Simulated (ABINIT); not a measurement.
# MgSi (P4/mmm) in ABINIT: reference runs, part 2 of 2

ABINIT 10.8.3 (patched build). Earlier steps stand in the parts before.

### 3 Single point, PBE

Input file run.py:

```python
import json, os
import numpy as np
from ase.units import GPa
from ase.calculators.abinit import Abinit, AbinitProfile
from ase.io import read

atoms = read('POSCAR')

profile = AbinitProfile(command='abinit', pp_paths=[os.path.abspath('pseudos')])
params = dict(
    pps='pawxml', xc='PBE',
    ecut=517.0163,
    pawecutdg=1034.0327,
    pawxcdev=0,
    kptopt=1,
    ngkpt=[9, 9, 7],
    nshiftk=1,
    shiftk=[0.0, 0.0, 0.0],
    ixc=11,
    nband=11,
    occopt=3,
    tsmear=0.05,
    nstep=100,
    tolvrs=1e-09,
    prtwf=0,
    prtden=0,
)

atoms.calc = Abinit(profile=profile, directory='run', **params)
energy = atoms.get_potential_energy()
forces = atoms.get_forces()
stress = atoms.get_stress()
print(f'energy {energy:.6f} eV')
print('forces (eV/A)')
print(np.round(forces, 5))
print('stress (GPa, Voigt, tension positive)', np.round(stress / GPa, 4))
json.dump(dict(energy=energy, forces=forces.tolist(), stress=stress.tolist(), cell=atoms.cell.tolist(), frac=atoms.get_scaled_positions(wrap=False).tolist()), open('results.json', 'w'))
```

Input file POSCAR:

```
MgSi
1.0
    2.9083940000      0.0000000000      0.0000000000
    0.0000000000      2.9083940000      0.0000000000
    0.0000000000      0.0000000000      4.1034270000
Si Mg
1 1
Direct
    0.5000000000      0.5000000000      0.5000000000
    0.0000000000      0.0000000000      0.0000000000
```

Potentials or basis: JTH PAW PBE v2.0.

Launch:

```bash
> python run.py
```

Standard output:

```text
energy -1838.203396 eV
forces (eV/A)
[[-0. -0. -0.]
 [-0. -0. -0.]]
stress (GPa, Voigt, tension positive) [-2.0264 -2.0264  4.4544  0.      0.      0.    ]
```

abinit.in:

```text
ecut 517.0163 eV
ixc 11
kptopt 1
natom 2
nband 11
ngkpt
9 9 7
nshiftk 1
nsppol 1
nstep 100
occopt 3
pawecutdg 1034.0327 eV
pawxcdev 0
prtden 0
prtwf 0
shiftk
0.0 0.0 0.0
tolvrs 1e-09
tsmear 0.05 eV
#Definition of the unit cell
acell
1.00000000000000 1.00000000000000 1.00000000000000 Angstrom
rprim
2.90839400000000 0.00000000000000 0.00000000000000
0.00000000000000 2.90839400000000 0.00000000000000
0.00000000000000 0.00000000000000 4.10342700000000
chkprim 0 # Allow non-primitive cells
#Definition of the atom types
ntypat 2
znucl 12 14
#Enumerate different atomic species
typat
 2 1
pseudos "./pseudos/Mg.GGA_PBE-JTH.xml,
./pseudos/Si.GGA_PBE-JTH.xml"
#Definition of the atoms
xcart
2.74803406301368 2.74803406301368 3.87717660368232
0.00000000000000 0.00000000000000 0.00000000000000
chkexit 1 # abinit.exit file in the running directory terminates after the current SCF
```

abinit.abo:

```text
.Version 10.8.3 of ABINIT
 Symmetries : space group P4/m m m (#123); Bravais tP (primitive tetrag.)
================================================================================
 Values of the parameters that define the memory need of the present run
     intxc =       0    ionmov =       0      iscf =      17    lmnmax =       8
     lnmax =       4     mgfft =      32  mpssoang =       2    mqgrid =    3001
     natom =       2  nloc_mem =       2    nspden =       1   nspinor =       1
    nsppol =       1      nsym =      16    n1xccc =       1    ntypat =       2
    occopt =       3   xclevel =       2
       mpw =         939          nfft =       18432          nkpt =          60
 PAW method is used; the additional fine FFT grid is defined by:
   mgfftf=        45    nfftf =     46080
================================================================================
================================================================================

--------------------------------------------------------------------------------
------------- Echo of variables that govern the present computation ------------
--------------------------------------------------------------------------------
 -outvars: echo values of preprocessed input variables --------
            acell      1.8897261259E+00  1.8897261259E+00  1.8897261259E+00 Bohr
              amu      2.43050000E+01  2.80855000E+01
          chkexit           1
          chkprim           0
             ecut      1.89999986E+01 Hartree
                       outvar_i_n : Printing only first  50 k-points.
              ixc          11
                       outvar_i_n : Printing only first  50 k-points.
[... 240 lines left out ...]
'-kT*entropy'       : -2.65889142576349E-04
total_energy_dc     : -6.75527304156657E+01
total_energy_dc_eV  : -1.83820343931131E+03
...

--- !EnergyTermsWithPAWCore
iteration_state     : {dtset: 1, }
comment             : 'Components of total free energy, including PAW core contributions'
Total energy        : -4.90361387727175E+02
Total energy DC     : -4.90361389326429E+02
Total energy (eV)   : -1.33434131215594E+04
Total energy DC (eV): -1.33434131650773E+04
...

 Cartesian components of stress tensor (hartree/bohr^3)
  sigma(1 1)= -6.88753366E-05  sigma(3 2)=  0.00000000E+00
  sigma(2 2)= -6.88753366E-05  sigma(3 1)=  0.00000000E+00
  sigma(3 3)=  1.51403300E-04  sigma(2 1)=  0.00000000E+00

-Cartesian components of stress tensor (GPa)         [Pressure= -1.3389E-01 GPa]
- sigma(1 1)= -2.02638236E+00  sigma(3 2)=  0.00000000E+00
- sigma(2 2)= -2.02638236E+00  sigma(3 1)=  0.00000000E+00
- sigma(3 3)=  4.45443886E+00  sigma(2 1)=  0.00000000E+00

== END DATASET(S) ==============================================================
================================================================================

 -outvars: echo values of variables after computation  --------
            acell      1.8897261259E+00  1.8897261259E+00  1.8897261259E+00 Bohr
           etotal     -6.7552730416E+01
            fcart     -0.0000000000E+00 -0.0000000000E+00 -0.0000000000E+00
                      -0.0000000000E+00 -0.0000000000E+00 -0.0000000000E+00
            rprim      2.9083940000E+00  0.0000000000E+00  0.0000000000E+00
                       0.0000000000E+00  2.9083940000E+00  0.0000000000E+00
                       0.0000000000E+00  0.0000000000E+00  4.1034270000E+00
           strten     -6.8875336627E-05 -6.8875336627E-05  1.5140329951E-04
                       0.0000000000E+00  0.0000000000E+00  0.0000000000E+00
           xangst      1.4541969999E+00  1.4541969999E+00  2.0517134999E+00
                      -5.4525934080E-11 -5.4525934080E-11 -7.6929923392E-11
             xred      4.9999999998E-01  4.9999999998E-01  4.9999999998E-01
                      -1.8747781105E-11 -1.8747781105E-11 -1.8747725594E-11
 Calculation completed.
```

Results:

```
Free energy                                           : -1838.2034 eV
Pressure                                              : -0.1 GPa
Band gap on the k mesh                                : none (metal or under the smearing width)
Valence electrons inside the program's atomic spheres : Si 1.44; Mg 8.24
```

Levels at points of the mesh, in eV from the Fermi level:
| k point | band 5 | band 6 | band 7 | band 8 | band 9 | band 10 |
| --- | --- | --- | --- | --- | --- | --- |
| (0.00, 0.00, 0.00) | -11.13 | -2.71 | -0.85 | 4.47 | 4.47 | 5.62 |

### 4 Single point, PBE (atoms moved at random, drawn with an rms of 0.05 Å)

Input file run.abi:

```
# Pseudopotentials
pp_dirpath "./"
pseudos "Si.GGA_PBE-JTH.xml, Mg.GGA_PBE-JTH.xml"

# Structure
acell 5.4960681225 5.4960681225 7.7543532024
rprim
     1.0000000000     0.0000000000     0.0000000000
     0.0000000000     1.0000000000     0.0000000000
     0.0000000000     0.0000000000     1.0000000000
ntypat 2
znucl 14 12
natom 2
typat 1 2
xred
     0.5064680000     0.4804430000     0.4881030000
    -0.0043900000     0.0080500000     0.0030820000
chkprim 0
chksymtnons 0
tolsym 1.0e-6

# Plane-wave basis
ecut 517.016339 eV
pawecutdg 38.0
pawxcdev 0

# k points
kptopt 1
ngkpt 9 9 7
nshiftk 1
shiftk 0.0 0.0 0.0

# Exchange and correlation
ixc 11

# Bands and occupations
nband 11
occopt 3
tsmear 0.00183747

# SCF cycle
nstep 100
tolvrs 1.0e-9

# Output
iomode 3
prtwf 0
prtden 0
prteig 0
prtebands 0
enunit 2
```

Potentials or basis: JTH PAW PBE v2.0.

Launch:

```bash
> abinit run.abi > log 2>&1
```

run.abo:

```text
.Version 10.8.3 of ABINIT
 Symmetries : space group P1 (#  1); Bravais aP (primitive triclinic)
================================================================================
 Values of the parameters that define the memory need of the present run
     intxc =       0    ionmov =       0      iscf =      17    lmnmax =       8
     lnmax =       4     mgfft =      32  mpssoang =       2    mqgrid =    3001
     natom =       2  nloc_mem =       2    nspden =       1   nspinor =       1
    nsppol =       1      nsym =       1    n1xccc =       1    ntypat =       2
    occopt =       3   xclevel =       2
       mpw =         939          nfft =       18432          nkpt =         284
 PAW method is used; the additional fine FFT grid is defined by:
   mgfftf=        45    nfftf =     46080
================================================================================
================================================================================

--------------------------------------------------------------------------------
------------- Echo of variables that govern the present computation ------------
--------------------------------------------------------------------------------
 -outvars: echo values of preprocessed input variables --------
            acell      5.4960681225E+00  5.4960681225E+00  7.7543532024E+00 Bohr
              amu      2.80855000E+01  2.43050000E+01
          chkprim           0
      chksymtnons           0
             ecut      1.90000000E+01 Hartree
           enunit           2
                       outvar_i_n : Printing only first  50 k-points.
              ixc          11
                       outvar_i_n : Printing only first  50 k-points.
         kptrlatt        9    0    0      0    9    0      0    0    7
          kptrlen      4.94646131E+01
[... 230 lines left out ...]
PAW spherical_terms : -7.98323637809143E+00
internal            : -6.75519624438773E+01
'-kT*entropy'       : -2.68444547904476E-04
total_energy_dc     : -6.75522308884252E+01
total_energy_dc_eV  : -1.83818984648263E+03
...

--- !EnergyTermsWithPAWCore
iteration_state     : {dtset: 1, }
comment             : 'Components of total free energy, including PAW core contributions'
Total energy        : -4.90360893099693E+02
Total energy DC     : -4.90360889799188E+02
Total energy (eV)   : -1.33433996620599E+04
Total energy DC (eV): -1.33433995722486E+04
...

 Cartesian components of stress tensor (hartree/bohr^3)
  sigma(1 1)= -7.49906863E-05  sigma(3 2)= -9.24408819E-06
  sigma(2 2)= -7.40336360E-05  sigma(3 1)=  3.68455410E-06
  sigma(3 3)=  1.40089952E-04  sigma(2 1)=  2.38793121E-06

-Cartesian components of stress tensor (GPa)         [Pressure=  8.7619E-02 GPa]
- sigma(1 1)= -2.20630216E+00  sigma(3 2)= -2.71970464E-01
- sigma(2 2)= -2.17814477E+00  sigma(3 1)=  1.08403324E-01
- sigma(3 3)=  4.12158868E+00  sigma(2 1)=  7.02553616E-02

== END DATASET(S) ==============================================================
================================================================================

 -outvars: echo values of variables after computation  --------
            acell      5.4960681225E+00  5.4960681225E+00  7.7543532024E+00 Bohr
           etotal     -6.7552230888E+01
            fcart     -1.1045909109E-03  2.7324671569E-03  4.5303003856E-03
                       1.1045909109E-03 -2.7324671569E-03 -4.5303003856E-03
           strten     -7.4990686345E-05 -7.4033636021E-05  1.4008995174E-04
                      -9.2440881937E-06  3.6845540955E-06  2.3879312055E-06
           xangst      1.4730084914E+00  1.3973175376E+00  2.0028950276E+00
                      -1.2767849651E-02  2.3412571684E-02  1.2646762005E-02
             xred      5.0646800000E-01  4.8044300000E-01  4.8810300000E-01
                      -4.3900000000E-03  8.0500000000E-03  3.0820000000E-03
 Calculation completed.
```

What came out:

```yaml
Free_energy: -1838.1898 eV
Pressure: 0.1 GPa
Largest_force: 0.278 eV/Å
Band_gap_on_the_k_mesh: none (metal or under the smearing width)
Valence_electrons_inside_the_program's_atomic_spheres: Si 1.45; Mg 8.24
```

Forces in eV/Å, atoms in the order of the input:
```
Si  -0.057  0.141  0.233
Mg   0.057 -0.141 -0.233
```
